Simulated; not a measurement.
# NiS: magnetism under pressure and tension

Aim: scale the cell of NiS and follow its moments, with and without spin polarisation. The runs shown use PAW.

Method: DFT, LDA, PAW with the program's default frozen-core files, scalar-relativistic.

### Step 1. Starting point

It takes space group P6_3/mmc (No. 194, hexagonal). Conventional cell: a = 3.425 Å, b = 3.425 Å, c = 5.340 Å, α = 90.00°, β = 90.00°, γ = 120.00°. Around Ni (site symmetry -3m) lie 6 S at 2.39 Å and 2 Ni at 2.67 Å. S (site symmetry -6m2) is surrounded by 6 Ni at 2.39 Å.

Coordinates:

```
CELL_PARAMETERS angstrom
3.42500 0.00000 0.00000
-1.71250 2.96614 0.00000
0.00000 0.00000 5.34000
ATOMIC_POSITIONS crystal
Ni 0.00000 0.00000 0.00000
Ni 0.00000 0.00000 0.50000
S 0.33333 0.66667 0.25000
S 0.66667 0.33333 0.75000
```

Atoms are numbered in the order of the input: Ni1, Ni2, S3, S4.

### Step 2. Free moments from the typed start, PAW

The input, input.yaml:

```yaml
crystal:
  lattice:
    - [3.425, 0.0, 0.0]
    - [-1.7125, 2.966137008, 0.0]
    - [0.0, 0.0, 5.34]
  atoms:
    - { symbol: Ni, position: [0.0, 0.0, 0.0], spin: 1.5 }
    - { symbol: Ni, position: [0.0, 0.0, 0.5], spin: 1.5 }
    - { symbol: S, position: [0.3333333333, 0.6666666667, 0.25] }
    - { symbol: S, position: [0.6666666667, 0.3333333333, 0.75] }
magnetization:
  spin_polarized: true
kpoints:
  mp_grid: { grid: [11, 11, 7] }
scf:
  occupations: { method: fermi_dirac, width: 0.05 }
  lower_state_search: "off"
hamiltonian:
  xc: lda
  pseudopotentials: { kind: paw }
output:
  forces: true
  stress: true
  eigenvalues: true
  populations: true
```

On the command line:

```bash
dft run input.yaml --threads 2 --pin off --max-ram 6144MiB --backend cpu --events-out ev --progress --plain --runs-dir out
```

The log of the run, shortened:

```text
[...]
Pseudopotentials: kind: paw
Pseudopotential: Ni, paw, valence charge 18, recommended cutoff 420 eV (normal)
Pseudopotential: S, paw, valence charge 6, recommended cutoff 420 eV (normal)
Functional definition: SPW92
[...]
Crystal: 4 atoms, lattice volume = 54.249 Å³
Basis set: ecut = 420 eV, 1085 PW (Γ)
Bands: 31, of which v1, the nominal top of the filled ones, is band 24 counted from 1 (23 counted from 0)
Symmetry: 24 space group operations
Space group: P63/mmc (ITA 194), of the structure as read, at distance tolerance 3.8e-5 Å
Magnetic group: BNS 194.263 (UNI 1493), of the structure as read, at distance tolerance 3.8e-5 Å
k-points: 64 of 847
[...]
Starting moments: Σ|m| = 3 μB on 2 of 4 sites
[...]
WARN: the starting moments were not kept: the SCF closed with an absolute magnetisation of 1.6e-6 μB, where they sum to 3 μB in size (2 sites). That is at most 0.1 of that sum. Measured as dr2_m measures the in/out step, that magnetisation stands 4.3e-13 eV from none, at or under the [...]
Free energy (F): -13287.225251 eV
[...]
E sigma→0 (E₀):  -13287.213902 eV
Entropy (-TS):   -0.022698 eV (-5.675 meV/atom)
Fermi energy:    12.657946 eV
[...]
--- Forces (eV/Å), atoms counted from 1 ---
  atom   1  Ni     0.00000000     0.00000000    -0.00000000
  atom   2  Ni    -0.00000000    -0.00000000     0.00000000
  atom   3  S      0.00000000     0.00000000     0.00000000
  atom   4  S     -0.00000000    -0.00000000     0.00000000
[...]
--- Stress (GPa, compression-positive) ---
      -10.762713      -0.000000       0.000000
       -0.000000     -10.762713      -0.000000
        0.000000      -0.000000     -16.137932
  P = ⅓ Tr σ = -12.5545 GPa (-125.545 kbar)
--- Band table (eV; the first three rows and the last of 128) ---
[...]
--- Löwdin populations: 4 sites ---
  site symbol       q [e]    m [muB]
     0     Ni     17.4160    -0.0000
     1     Ni     17.4160    -0.0000
     2      S      6.3638     0.0000
     3      S      6.3638     0.0000
  spilling = 0.009174 (of n_electrons = 48.000000)
```

Wall time 13 s (2 threads of AMD EPYC 7R43 (Zen 3), shared host); peak memory 0.47 GiB.

Result: total moment 0.00 μB; site moments Ni1 0.00, Ni2 0.00, S3 0.00, S4 0.00 μB; pressure -12.55 GPa; no gap.

### Step 3. No spin polarisation, PAW

The input, input.yaml:

```yaml
crystal:
  lattice:
    - [3.425, 0.0, 0.0]
    - [-1.7125, 2.966137008, 0.0]
    - [0.0, 0.0, 5.34]
  atoms:
    - { symbol: Ni, position: [0.0, 0.0, 0.0] }
    - { symbol: Ni, position: [0.0, 0.0, 0.5] }
    - { symbol: S, position: [0.3333333333, 0.6666666667, 0.25] }
    - { symbol: S, position: [0.6666666667, 0.3333333333, 0.75] }
kpoints:
  mp_grid: { grid: [11, 11, 7] }
scf:
  occupations: { method: fermi_dirac, width: 0.05 }
  lower_state_search: "off"
hamiltonian:
  xc: lda
  pseudopotentials: { kind: paw }
output:
  forces: true
  stress: true
  eigenvalues: true
```

On the command line:

```bash
dft run input.yaml --threads 2 --pin off --max-ram 6144MiB --backend cpu --events-out ev --progress --plain --runs-dir out
```

The log of the run, shortened:

```text
[...]
[... 4 set-up lines as earlier in the session ...]
[...]
Crystal: 4 atoms, lattice volume = 54.249 Å³
Basis set: ecut = 420 eV, 1085 PW (Γ)
Bands: 29, of which v1, the nominal top of the filled ones, is band 24 counted from 1 (23 counted from 0)
[...]
  atom   1  Ni    -0.00000000     0.00000000    -0.00000000
  atom   2  Ni     0.00000000     0.00000000     0.00000000
  atom   3  S      0.00000000     0.00000000     0.00000000
  atom   4  S     -0.00000000    -0.00000000     0.00000000
[...]
--- Stress (GPa, compression-positive) ---
      -10.762551      -0.000000       0.000000
       -0.000000     -10.762551      -0.000000
       -0.000000      -0.000000     -16.137787
  P = ⅓ Tr σ = -12.5543 GPa (-125.543 kbar)
--- Band table (eV; the first three rows and the last of 64) ---
[...]
```

Wall time 2.5 s (2 threads of AMD EPYC 7R43 (Zen 3), shared host); peak memory 0.42 GiB.

Result: pressure -12.55 GPa; no gap.

### Step 4. Volume scaled by 0.72, PAW

The input, input.yaml:

```yaml
crystal:
  lattice:
    - [3.0697622514, 0.0, 0.0]
    - [-1.5348811257, 2.6584920933, 0.0]
    - [0.0, 0.0, 4.7861402693]
  atoms:
    - { symbol: Ni, position: [0.0, 0.0, 0.0], spin: 1.5 }
    - { symbol: Ni, position: [0.0, 0.0, 0.5], spin: 1.5 }
    - { symbol: S, position: [0.3333333333, 0.6666666667, 0.25] }
    - { symbol: S, position: [0.6666666667, 0.3333333333, 0.75] }
magnetization:
  spin_polarized: true
kpoints:
  mp_grid: { grid: [11, 11, 7] }
scf:
  occupations: { method: fermi_dirac, width: 0.05 }
  lower_state_search: "off"
hamiltonian:
  xc: lda
  pseudopotentials: { kind: paw }
output:
  forces: true
  stress: true
  eigenvalues: true
  populations: true
```

On the command line:

```bash
dft run input.yaml --threads 2 --pin off --max-ram 6144MiB --backend cpu --events-out ev --progress --plain --runs-dir out
```

The log of the run, shortened:

```text
[...]
[... 4 set-up lines as earlier in the session ...]
[...]
Crystal: 4 atoms, lattice volume = 39.059 Å³
Basis set: ecut = 420 eV, 759 PW (Γ)
Bands: 31, of which v1, the nominal top of the filled ones, is band 24 counted from 1 (23 counted from 0)
[... 1 set-up line as earlier in the session ...]
Space group: P63/mmc (ITA 194), of the structure as read, at distance tolerance 3.4e-5 Å
[...]
WARN: the starting moments were not kept: the SCF closed with an absolute magnetisation of 1.3e-6 μB, where they sum to 3 μB in size (2 sites). That is at most 0.1 of that sum. Measured as dr2_m measures the in/out step, that magnetisation stands 4.7e-13 eV from none, at or under the [...]
  atom   3  S      0.00000000    -0.00000000    -0.00000000
  atom   4  S     -0.00000000     0.00000000     0.00000000
[...]
--- Stress (GPa, compression-positive) ---
       75.526731       0.000000      -0.000000
       -0.000000      75.526731      -0.000000
       -0.000000      -0.000000      66.025055
  P = ⅓ Tr σ = 72.3595 GPa (723.595 kbar)
--- Band table (eV; the first three rows and the last of 128) ---
[...]
--- Löwdin populations: 4 sites ---
  site symbol       q [e]    m [muB]
     0     Ni     17.4683     0.0000
     1     Ni     17.4683     0.0000
     2      S      6.2239     0.0000
     3      S      6.2239     0.0000
  spilling = 0.012823 (of n_electrons = 48.000000)
```

Wall time 7.7 s (2 threads of AMD EPYC 7R43 (Zen 3), shared host); peak memory 0.45 GiB.

Result: total moment 0.00 μB; site moments Ni1 0.00, Ni2 0.00, S3 0.00, S4 0.00 μB; pressure 72.36 GPa; no gap.

### Step 5. Volume scaled by 0.72, no spin polarisation, PAW

The input, input.yaml:

```yaml
crystal:
  lattice:
    - [3.0697622514, 0.0, 0.0]
    - [-1.5348811257, 2.6584920933, 0.0]
    - [0.0, 0.0, 4.7861402693]
  atoms:
    - { symbol: Ni, position: [0.0, 0.0, 0.0] }
    - { symbol: Ni, position: [0.0, 0.0, 0.5] }
    - { symbol: S, position: [0.3333333333, 0.6666666667, 0.25] }
    - { symbol: S, position: [0.6666666667, 0.3333333333, 0.75] }
kpoints:
  mp_grid: { grid: [11, 11, 7] }
scf:
  occupations: { method: fermi_dirac, width: 0.05 }
  lower_state_search: "off"
hamiltonian:
  xc: lda
  pseudopotentials: { kind: paw }
output:
  forces: true
  stress: true
  eigenvalues: true
```

On the command line:

```bash
dft run input.yaml --threads 2 --pin off --max-ram 6144MiB --backend cpu --events-out ev --progress --plain --runs-dir out
```

The log of the run, shortened:

```text
[...]
[... 4 set-up lines as earlier in the session ...]
[...]
Crystal: 4 atoms, lattice volume = 39.059 Å³
Basis set: ecut = 420 eV, 759 PW (Γ)
Bands: 29, of which v1, the nominal top of the filled ones, is band 24 counted from 1 (23 counted from 0)
[...]
  atom   1  Ni     0.00000000    -0.00000000     0.00000000
  atom   2  Ni     0.00000000    -0.00000000     0.00000000
  atom   3  S      0.00000000     0.00000000    -0.00000000
  atom   4  S     -0.00000000     0.00000000     0.00000000
[...]
--- Stress (GPa, compression-positive) ---
       75.525814       0.000000      -0.000000
       -0.000000      75.525814      -0.000000
       -0.000000      -0.000000      66.024657
  P = ⅓ Tr σ = 72.3588 GPa (723.588 kbar)
--- Band table (eV; the first three rows and the last of 64) ---
[...]
```

Wall time 1.7 s (2 threads of AMD EPYC 7R43 (Zen 3), shared host); peak memory 0.41 GiB.

Read from it: pressure 72.36 GPa; no gap.

### Step 6. Volume scaled by 0.8, PAW

The input, input.yaml:

```yaml
crystal:
  lattice:
    - [3.179488351, 0.0, 0.0]
    - [-1.5897441755, 2.7535176831, 0.0]
    - [0.0, 0.0, 4.9572168743]
  atoms:
    - { symbol: Ni, position: [0.0, 0.0, 0.0], spin: 1.5 }
    - { symbol: Ni, position: [0.0, 0.0, 0.5], spin: 1.5 }
    - { symbol: S, position: [0.3333333333, 0.6666666667, 0.25] }
    - { symbol: S, position: [0.6666666667, 0.3333333333, 0.75] }
magnetization:
  spin_polarized: true
kpoints:
  mp_grid: { grid: [11, 11, 7] }
scf:
  occupations: { method: fermi_dirac, width: 0.05 }
  lower_state_search: "off"
hamiltonian:
  xc: lda
  pseudopotentials: { kind: paw }
output:
  forces: true
  stress: true
  eigenvalues: true
  populations: true
```

On the command line:

```bash
dft run input.yaml --threads 2 --pin off --max-ram 6144MiB --backend cpu --events-out ev --progress --plain --runs-dir out
```

The log of the run, shortened:

```text
[...]
[... 4 set-up lines as earlier in the session ...]
[...]
Crystal: 4 atoms, lattice volume = 43.399 Å³
Basis set: ecut = 420 eV, 857 PW (Γ)
Bands: 31, of which v1, the nominal top of the filled ones, is band 24 counted from 1 (23 counted from 0)
[... 1 set-up line as earlier in the session ...]
Space group: P63/mmc (ITA 194), of the structure as read, at distance tolerance 3.5e-5 Å
[...]
WARN: the starting moments were not kept: the SCF closed with an absolute magnetisation of 6.5e-6 μB, where they sum to 3 μB in size (2 sites). That is at most 0.1 of that sum. Measured as dr2_m measures the in/out step, that magnetisation stands 1.5e-11 eV from none, at or under the [...]
  atom   3  S     -0.00000000     0.00000000     0.00000000
  atom   4  S      0.00000000    -0.00000000     0.00000000
[...]
--- Stress (GPa, compression-positive) ---
       34.372946       0.000000       0.000000
        0.000000      34.372946       0.000000
        0.000000       0.000000      26.435761
  P = ⅓ Tr σ = 31.7272 GPa (317.272 kbar)
--- Band table (eV; the first three rows and the last of 128) ---
[...]
--- Löwdin populations: 4 sites ---
  site symbol       q [e]    m [muB]
     0     Ni     17.4505     0.0000
     1     Ni     17.4505     0.0000
     2      S      6.2730     0.0000
     3      S      6.2730     0.0000
  spilling = 0.011524 (of n_electrons = 48.000000)
```

Run time: 6.4 s. Hardware: 2 threads of AMD EPYC 7R43 (Zen 3), shared host; peak memory 0.43 GiB.

In short: total moment 0.00 μB; site moments Ni1 0.00, Ni2 0.00, S3 0.00, S4 0.00 μB; pressure 31.73 GPa; no gap.

### Step 7. Volume scaled by 0.8, no spin polarisation, PAW

The input, input.yaml:

```yaml
crystal:
  lattice:
    - [3.179488351, 0.0, 0.0]
    - [-1.5897441755, 2.7535176831, 0.0]
    - [0.0, 0.0, 4.9572168743]
  atoms:
    - { symbol: Ni, position: [0.0, 0.0, 0.0] }
    - { symbol: Ni, position: [0.0, 0.0, 0.5] }
    - { symbol: S, position: [0.3333333333, 0.6666666667, 0.25] }
    - { symbol: S, position: [0.6666666667, 0.3333333333, 0.75] }
kpoints:
  mp_grid: { grid: [11, 11, 7] }
scf:
  occupations: { method: fermi_dirac, width: 0.05 }
  lower_state_search: "off"
hamiltonian:
  xc: lda
  pseudopotentials: { kind: paw }
output:
  forces: true
  stress: true
  eigenvalues: true
  write_density: true
  write_potential: true
  elf: true
  volumetric_format: npy
```

On the command line:

```bash
dft run input.yaml --threads 2 --pin off --max-ram 6144MiB --backend cpu --events-out ev --progress --plain --runs-dir out
```

The log of the run, shortened:

```text
[...]
[... 4 set-up lines as earlier in the session ...]
[...]
Crystal: 4 atoms, lattice volume = 43.399 Å³
Basis set: ecut = 420 eV, 857 PW (Γ)
Bands: 29, of which v1, the nominal top of the filled ones, is band 24 counted from 1 (23 counted from 0)
[...]
  atom   1  Ni    -0.00000000    -0.00000000    -0.00000000
  atom   2  Ni    -0.00000000     0.00000000     0.00000000
  atom   3  S     -0.00000000     0.00000000     0.00000000
  atom   4  S      0.00000000    -0.00000000     0.00000000
[...]
--- Stress (GPa, compression-positive) ---
       34.372227       0.000000       0.000000
        0.000000      34.372227       0.000000
        0.000000       0.000000      26.435317
  P = ⅓ Tr σ = 31.7266 GPa (317.266 kbar)
--- Band table (eV; the first three rows and the last of 64) ---
[...]
```

Run time: 2.4 s. Hardware: 2 threads of AMD EPYC 7R43 (Zen 3), shared host; peak memory 0.42 GiB.

Read from it: pressure 31.73 GPa; no gap.

Density in a lattice plane of the grid's cell (edges 3.18 and 4.96 Å, at 0.000 of the third edge), which holds Ni.

Ten even steps from '0' (0.20 e/Å³) to '9' (60.66 e/Å³):
```
5410000000000014
1100000000000001
0000000000000000
0000000000000000
0000000000000000
0000000000000000
0000000000000000
1100000000000001
5310000000000013
9620000000000026
5310000000000013
1100000000000001
0000000000000000
0000000000000000
0000000000000000
0000000000000000
0000000000000000
1100000000000001
5410000000000014
9620000000000026
```
Columns run along the first of these edges and rows up along the second, over one cell in 16 and 20 even steps from the bottom left corner. Atoms in the plane (fractional): Ni at (0.00, 0.00), Ni at (0.00, 0.50).

ELF in the same plane.

Ten even steps from '0' (0.17) to '9' (0.73):
```
7631000111000136
4310013444310013
1100146787641001
0001368999863100
0002479999974200
0001368999863100
1100146787641001
3310013454310013
7631000111000136
9742000000000247
7631000111000136
3310013454310013
1100146787641001
0001368999863100
0002479999974200
0001368999863100
1100146787641001
4310013444310013
7631000111000136
9852000000000258
```
Columns run along the first of these edges and rows up along the second, over one cell in 16 and 20 even steps from the bottom left corner. Atoms in the plane (fractional): Ni at (0.00, 0.00), Ni at (0.00, 0.50).

Both are smooth fields of the valence electrons: close to the nuclei they are not physical.

The highest ELF values outside the cores: 0.85 on the S–Ni line, 0.7 Å from S; 0.84 beside S, off the lines to its neighbours, 0.8 Å from S.

### Step 8. Volume scaled by 0.85, PAW

The input, input.yaml:

```yaml
crystal:
  lattice:
    - [3.2443937124, 0.0, 0.0]
    - [-1.6221968562, 2.8097273748, 0.0]
    - [0.0, 0.0, 5.0584123866]
  atoms:
    - { symbol: Ni, position: [0.0, 0.0, 0.0], spin: 1.5 }
    - { symbol: Ni, position: [0.0, 0.0, 0.5], spin: 1.5 }
    - { symbol: S, position: [0.3333333333, 0.6666666667, 0.25] }
    - { symbol: S, position: [0.6666666667, 0.3333333333, 0.75] }
magnetization:
  spin_polarized: true
kpoints:
  mp_grid: { grid: [11, 11, 7] }
scf:
  occupations: { method: fermi_dirac, width: 0.05 }
  lower_state_search: "off"
hamiltonian:
  xc: lda
  pseudopotentials: { kind: paw }
output:
  forces: true
  stress: true
  eigenvalues: true
  populations: true
```

On the command line:

```bash
dft run input.yaml --threads 2 --pin off --max-ram 6144MiB --backend cpu --events-out ev --progress --plain --runs-dir out
```

The log of the run, shortened:

```text
[...]
[... 4 set-up lines as earlier in the session ...]
[...]
Crystal: 4 atoms, lattice volume = 46.112 Å³
Basis set: ecut = 420 eV, 905 PW (Γ)
Bands: 31, of which v1, the nominal top of the filled ones, is band 24 counted from 1 (23 counted from 0)
[... 1 set-up line as earlier in the session ...]
Space group: P63/mmc (ITA 194), of the structure as read, at distance tolerance 3.6e-5 Å
[...]
WARN: the starting moments were not kept: the SCF closed with an absolute magnetisation of 7.7e-7 μB, where they sum to 3 μB in size (2 sites). That is at most 0.1 of that sum. Measured as dr2_m measures the in/out step, that magnetisation stands 9.5e-14 eV from none, at or under the [...]
  atom   3  S      0.00000000     0.00000000    -0.00000000
  atom   4  S      0.00000000     0.00000000     0.00000000
[...]
--- Stress (GPa, compression-positive) ---
       17.459385       0.000000      -0.000000
        0.000000      17.459385      -0.000000
       -0.000000      -0.000000      10.274979
  P = ⅓ Tr σ = 15.0646 GPa (150.646 kbar)
--- Band table (eV; the first three rows and the last of 128) ---
[...]
--- Löwdin populations: 4 sites ---
  site symbol       q [e]    m [muB]
     0     Ni     17.4404    -0.0000
     1     Ni     17.4404    -0.0000
     2      S      6.2996     0.0000
     3      S      6.2996     0.0000
  spilling = 0.010834 (of n_electrons = 48.000000)
```

It took 6.8 s on 2 threads of AMD EPYC 7R43 (Zen 3), shared host; peak memory 0.47 GiB.

Read from it: total moment 0.00 μB; site moments Ni1 0.00, Ni2 0.00, S3 0.00, S4 0.00 μB; pressure 15.06 GPa; no gap.

[end of part 1 of 4]
